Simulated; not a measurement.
**Ionisation of Ta: one atom, several choices of relativity**

Aim: the ionisation energy of Ta ([Xe] 4f14 5d3 6s2) to Ta⁺ ([Xe] 4f14 5d3 6s1) for each choice of relativity, and which comes nearest the tabulated value.

The numbers are computed with a radial shooting solver on a logarithmic mesh, Libxc functionals (Kohn-Sham, PBE, spin-unpolarised, spherical densities), except any that are marked as measured or tabulated.

**Measured values to compare with.**

From NIST Atomic Spectra Database: ionisation energy of Ta 7.54957 eV.

How close the calculation comes is told below.

### 1 The system

- element: tantalum (Z = 73)
- charge: 0
- electrons: 73
- configuration: [Xe] 4f14 5d3 6s2
- ion: Ta⁺, [Xe] 4f14 5d3 6s1
- choices: non-relativistic; scalar-relativistic; Dirac, 2j+1 shares; Dirac, low j first; scalar-relativistic, finite nucleus; Dirac, 2j+1 shares, finite nucleus; Dirac, c × 0.85; Dirac, c × 2; Dirac, c × 3

In the logs a row gives level, spin channel, occupation and eigenvalue; Etot, Ekin, Encl (electron-nucleus), Eh (Hartree) and Exc are energies, all in hartree; err is the last residual, it the number of iterations.

### 2 non-relativistic: Ta

Input:

```text
Z 73
configuration [Xe] 4f14 5d3 6s2 6p0 7s0
relativity non-relativistic
functional pbe,pbe
spin unpolarised
nucleus point
```

Output:

```text
1s      1   2.0000       -2277.10635809
2s      1   2.0000        -373.05307942
2p      1   6.0000        -357.34487060
3s      1   2.0000         -84.71441024
3p      1   6.0000         -77.46132198
3d      1  10.0000         -63.94314941
4s      1   2.0000         -16.75383775
4p      1   6.0000         -13.74355054
4d      1  10.0000          -8.27102810
4f      1  14.0000          -1.18945906
5s      1   2.0000          -2.21835647
5p      1   6.0000          -1.37037553
5d      1   3.0000          -0.17521041
6s      1   2.0000          -0.16888341
6p      1   0.0000          -0.05523511
7s      1   0.0000          -0.00281791
Etot -14803.482563407582
Ekin 14799.562773251399
Encl -35252.78802896869
Eh 5949.559365036293
Exc -299.8166727265859
err 3.5739816199748304e-09
it 16
```

6s is the highest filled level (-4.596 eV).

Radial moments (bohr):

```
level  occupation  energy (eV)     <r>  outermost maximum (interpolated)  90 % within  nodes
   4p           6      -373.98  0.5066                             0.467        0.736      2
   4d          10      -225.07  0.5254                             0.464        0.787      1
   5s           2      -60.365   1.204                              1.08         1.73      4
   5p           6      -37.290   1.342                              1.17         1.96      3
   4f          14      -32.367  0.6178                             0.434         1.03      0
   5d           3       -4.768   2.134                              1.54         3.45      2
   6s           2       -4.596   3.638                              3.06         5.40      5
   6p           0       -1.503   5.019                              3.98         7.71      4
```

The radial density on a logarithmic grid:

```
r (bohr)  4πr²ρ (e/bohr)
0.000949           2.742
 0.00153           6.575
 0.00250           15.16
 0.00404           31.64
 0.00652           57.63
  0.0105           84.86
  0.0170           93.05
  0.0275           85.15
  0.0449           110.1
  0.0725           126.3
   0.117           104.3
   0.189           113.2
   0.306           61.95
   0.498           69.13
   0.806           23.96
    1.30           11.16
    2.10           3.033
    3.40           1.060
    5.54          0.1983
```

### 3 non-relativistic: Ta⁺

Input:

```text
Z 73
configuration [Xe] 4f14 5d3 6s1
relativity non-relativistic
functional pbe,pbe
spin unpolarised
nucleus point
```

Output:

```text
1s      1   2.0000       -2277.35928975
2s      1   2.0000        -373.30478092
2p      1   6.0000        -357.59664022
3s      1   2.0000         -84.96620611
3p      1   6.0000         -77.71312244
3d      1  10.0000         -64.19487866
4s      1   2.0000         -17.00565753
4p      1   6.0000         -13.99535062
4d      1  10.0000          -8.52275969
4f      1  14.0000          -1.44109218
5s      1   2.0000          -2.47018896
5p      1   6.0000          -1.62247787
5d      1   3.0000          -0.41893014
6s      1   1.0000          -0.37828360
Etot -14803.210973824845
Ekin 14799.308702890192
Encl -35234.207400728934
Eh 5931.342650133061
Exc -299.6549261191662
err 7.203824736808599e-09
it 15
```

Δ-SCF with non-relativistic: 7.390 eV.

### 4 scalar-relativistic: Ta

Input:

```text
Z 73
configuration [Xe] 4f14 5d3 6s2 6p0 7s0
relativity scalar-relativistic
functional pbe,pbe
spin unpolarised
nucleus point
c 137.035999084
```

Output:

```text
1s      1   2.0000       -2475.88055183
2s      1   2.0000        -425.37755674
2p      1   6.0000        -372.73829277
3s      1   2.0000         -97.44699498
3p      1   6.0000         -81.79317005
3d      1  10.0000         -63.54042085
4s      1   2.0000         -19.86799109
4p      1   6.0000         -14.73402798
4d      1  10.0000          -8.16546461
4f      1  14.0000          -0.90786718
5s      1   2.0000          -2.68280149
5p      1   6.0000          -1.44789042
5d      1   3.0000          -0.13196212
6s      1   2.0000          -0.20000969
6p      1   0.0000          -0.05112104
7s      1   0.0000          -0.00330472
Etot -15604.559378452677
Ekin 17148.161480170635
Encl -38541.97888177133
Eh 6104.342773328291
Exc -315.08475018027656
err 1.013401110998042e-08
it 16
```

The top filled level is 5d, -3.591 eV.

### 5 scalar-relativistic: Ta⁺

Input:

```text
Z 73
configuration [Xe] 4f14 5d3 6s1
relativity scalar-relativistic
functional pbe,pbe
spin unpolarised
nucleus point
c 137.035999084
```

Output:

```text
1s      1   2.0000       -2476.14714596
2s      1   2.0000        -425.64235522
2p      1   6.0000        -373.00315172
3s      1   2.0000         -97.71189728
3p      1   6.0000         -82.05807611
3d      1  10.0000         -63.80521879
4s      1   2.0000         -20.13295438
4p      1   6.0000         -14.99895053
4d      1  10.0000          -8.43025947
4f      1  14.0000          -1.17255227
5s      1   2.0000          -2.94752411
5p      1   6.0000          -1.71333953
5d      1   3.0000          -0.38537275
6s      1   1.0000          -0.42703164
Etot -15604.24819398904
Ekin 17147.815568371654
Encl -38522.32813800263
Eh 6085.175072212837
Exc -314.9106965709013
err 5.201450352398652e-09
it 16
```

Δ-SCF with scalar-relativistic: 8.468 eV.

### 6 Dirac, 2j+1 shares: Ta

Input:

```text
Z 73
configuration [Xe] 4f14 5d3 6s2 6p0 7s0
relativity Dirac
functional pbe,pbe
spin unpolarised
j_filling average
nucleus point
c 137.035999084
```

Output:

```text
1s1/2   1   2.0000       -2472.47579076
2s1/2   1   2.0000        -424.50630575
2p1/2   1   2.0000        -405.65082828
2p3/2   1   4.0000        -358.96746274
3s1/2   1   2.0000         -97.24075489
3p1/2   1   2.0000         -88.87173691
3p3/2   1   4.0000         -78.82142756
3d3/2   1   4.0000         -64.71237439
3d5/2   1   6.0000         -62.52363272
4s1/2   1   2.0000         -19.82509812
4p1/2   1   2.0000         -16.37651920
4p3/2   1   4.0000         -14.06264286
4d3/2   1   4.0000          -8.40191093
4d5/2   1   6.0000          -7.97691033
4f5/2   1   6.0000          -0.94583966
4f7/2   1   8.0000          -0.87301317
5s1/2   1   2.0000          -2.67662253
5p1/2   1   2.0000          -1.67898222
5p3/2   1   4.0000          -1.35746155
5d3/2   1   1.2000          -0.14521957
5d5/2   1   1.8000          -0.12375282
6s1/2   1   2.0000          -0.20013871
6p1/2   1   0.0000          -0.06301944
6p3/2   1   0.0000          -0.04702818
7s1/2   1   0.0000          -0.00335839
Etot -15625.895658262803
Ekin 17545.43946885221
Encl -38977.34142848663
Eh 6123.340827280966
Exc -317.3345259093491
err 1.345180774606963e-08
it 15
```

The top filled level is 5d5/2, -3.367 eV.

### 7 Dirac, 2j+1 shares: Ta⁺

Input:

```text
Z 73
configuration [Xe] 4f14 5d3 6s1
relativity Dirac
functional pbe,pbe
spin unpolarised
j_filling average
nucleus point
c 137.035999084
```

Output:

```text
1s1/2   1   2.0000       -2472.74249782
2s1/2   1   2.0000        -424.77095001
2p1/2   1   2.0000        -405.91564223
2p3/2   1   4.0000        -359.23213918
3s1/2   1   2.0000         -97.50543403
3p1/2   1   2.0000         -89.13642321
3p3/2   1   4.0000         -79.08610928
3d3/2   1   4.0000         -64.97694210
3d5/2   1   6.0000         -62.78820577
4s1/2   1   2.0000         -20.08982060
4p1/2   1   2.0000         -16.64122291
4p3/2   1   4.0000         -14.32731153
4d3/2   1   4.0000          -8.66647508
4d5/2   1   6.0000          -8.24145363
4f5/2   1   6.0000          -1.21028107
4f7/2   1   8.0000          -1.13745074
5s1/2   1   2.0000          -2.94109663
5p1/2   1   2.0000          -1.94395533
5p3/2   1   4.0000          -1.62272746
5d3/2   1   1.2000          -0.39956163
5d5/2   1   1.8000          -0.37607673
6s1/2   1   1.0000          -0.42699194
Etot -15625.584317612402
Ekin 17545.04444099144
Encl -38957.65759578493
Eh 6104.188965150743
Exc -317.1601279696585
err 2.8736575609744743e-09
it 16
```

Dirac, 2j+1 shares gives an ionisation energy of 8.472 eV.

### 8 Dirac, low j first: Ta

Input:

```text
Z 73
configuration [Xe] 4f14 5d3 6s2 6p0 7s0
relativity Dirac
functional pbe,pbe
spin unpolarised
j_filling energy
nucleus point
c 137.035999084
```

Output:

```text
1s1/2   1   2.0000       -2472.45871419
2s1/2   1   2.0000        -424.48960163
2p1/2   1   2.0000        -405.63393840
2p3/2   1   4.0000        -358.95066151
3s1/2   1   2.0000         -97.22498552
3p1/2   1   2.0000         -88.85593321
3p3/2   1   4.0000         -78.80565870
3d3/2   1   4.0000         -64.69653289
3d5/2   1   6.0000         -62.50781306
4s1/2   1   2.0000         -19.80929762
4p1/2   1   2.0000         -16.36069651
4p3/2   1   4.0000         -14.04674408
4d3/2   1   4.0000          -8.38598145
4d5/2   1   6.0000          -7.96096273
4f5/2   1   6.0000          -0.93014160
4f7/2   1   8.0000          -0.85733503
5s1/2   1   2.0000          -2.66207272
5p1/2   1   2.0000          -1.66533385
5p3/2   1   4.0000          -1.34464222
5d3/2   1   3.0000          -0.13737577
5d5/2   1   0.0000          -0.11637981
6s1/2   1   2.0000          -0.19659164
6p1/2   1   0.0000          -0.06121310
6p3/2   1   0.0000          -0.04563311
7s1/2   1   0.0000          -0.00309738
Etot -15625.93387759211
Ekin 17545.544235872487
Encl -38978.56781823682
Eh 6124.444280509635
Exc -317.35457573740985
err 1.3427866615485364e-08
it 15
```

Highest occupied level: 5d3/2 at -3.738 eV.

### 9 Dirac, low j first: Ta⁺

Input:

```text
Z 73
configuration [Xe] 4f14 5d3 6s1
relativity Dirac
functional pbe,pbe
spin unpolarised
j_filling energy
nucleus point
c 137.035999084
```

Output:

```text
1s1/2   1   2.0000       -2472.72575019
2s1/2   1   2.0000        -424.75469234
2p1/2   1   2.0000        -405.89917627
2p3/2   1   4.0000        -359.21577463
3s1/2   1   2.0000         -97.49015875
3p1/2   1   2.0000         -89.12111208
3p3/2   1   4.0000         -79.07083414
3d3/2   1   4.0000         -64.96159910
3d5/2   1   6.0000         -62.77288539
4s1/2   1   2.0000         -20.07451155
4p1/2   1   2.0000         -16.62589125
4p3/2   1   4.0000         -14.31190104
4d3/2   1   4.0000          -8.65103718
4d5/2   1   6.0000          -8.22599760
4f5/2   1   6.0000          -1.19508895
4f7/2   1   8.0000          -1.12227895
5s1/2   1   2.0000          -2.92711133
5p1/2   1   2.0000          -1.93086127
5p3/2   1   4.0000          -1.61044649
5d3/2   1   3.0000          -0.39160719
5d5/2   1   0.0000          -0.36848649
6s1/2   1   1.0000          -0.42306619
Etot -15625.62626351363
Ekin 17545.16286297174
Encl -38958.86485938038
Eh 6105.256476715676
Exc -317.1807438206666
err 8.923001488195536e-09
it 16
```

Dirac, low j first gives an ionisation energy of 8.371 eV.

### 10 scalar-relativistic, finite nucleus: Ta

Input:

```text
Z 73
configuration [Xe] 4f14 5d3 6s2 6p0 7s0
relativity scalar-relativistic
functional pbe,pbe
spin unpolarised
nucleus finite rms 5.3507 fm
c 137.035999084
```

Output:

```text
1s      1   2.0000       -2474.94445900
2s      1   2.0000        -425.24647310
2p      1   6.0000        -372.74365684
3s      1   2.0000         -97.41795006
3p      1   6.0000         -81.79463432
3d      1  10.0000         -63.54167649
4s      1   2.0000         -19.86092187
4p      1   6.0000         -14.73444126
4d      1  10.0000          -8.16578626
4f      1  14.0000          -0.90806786
5s      1   2.0000          -2.68166268
5p      1   6.0000          -1.44801939
5d      1   3.0000          -0.13203005
6s      1   2.0000          -0.19993465
6p      1   0.0000          -0.05114755
7s      1   0.0000          -0.00330212
Etot -15602.28443505812
Ekin 17136.75079986822
Encl -38528.187471367535
Eh 6104.206907957695
Exc -315.0546715164976
err 1.0949134765796152e-08
it 16
```

The top filled level is 5d, -3.593 eV.

### 11 scalar-relativistic, finite nucleus: Ta⁺

Input:

```text
Z 73
configuration [Xe] 4f14 5d3 6s1
relativity scalar-relativistic
functional pbe,pbe
spin unpolarised
nucleus finite rms 5.3507 fm
c 137.035999084
```

Output:

```text
1s      1   2.0000       -2475.21101909
2s      1   2.0000        -425.51123897
2p      1   6.0000        -373.00848330
3s      1   2.0000         -97.68281980
3p      1   6.0000         -82.05950781
3d      1  10.0000         -63.80644192
4s      1   2.0000         -20.12585247
4p      1   6.0000         -14.99933118
4d      1  10.0000          -8.43054859
4f      1  14.0000          -1.17272041
5s      1   2.0000          -2.94635329
5p      1   6.0000          -1.71343542
5d      1   3.0000          -0.38541642
6s      1   1.0000          -0.42691647
Etot -15601.973344695649
Ekin 17136.405347001717
Encl -38508.539609286265
Eh 6085.041566793679
Exc -314.880649204781
err 1.1036224207414388e-09
it 17
```

Δ-SCF with scalar-relativistic, finite nucleus: 8.465 eV.

[end of part 1 of 2]

Run times: 18 timed runs behind this took 0.18 to 0.29 s of wall time each (median 0.26 s), on one thread (processor not recorded).
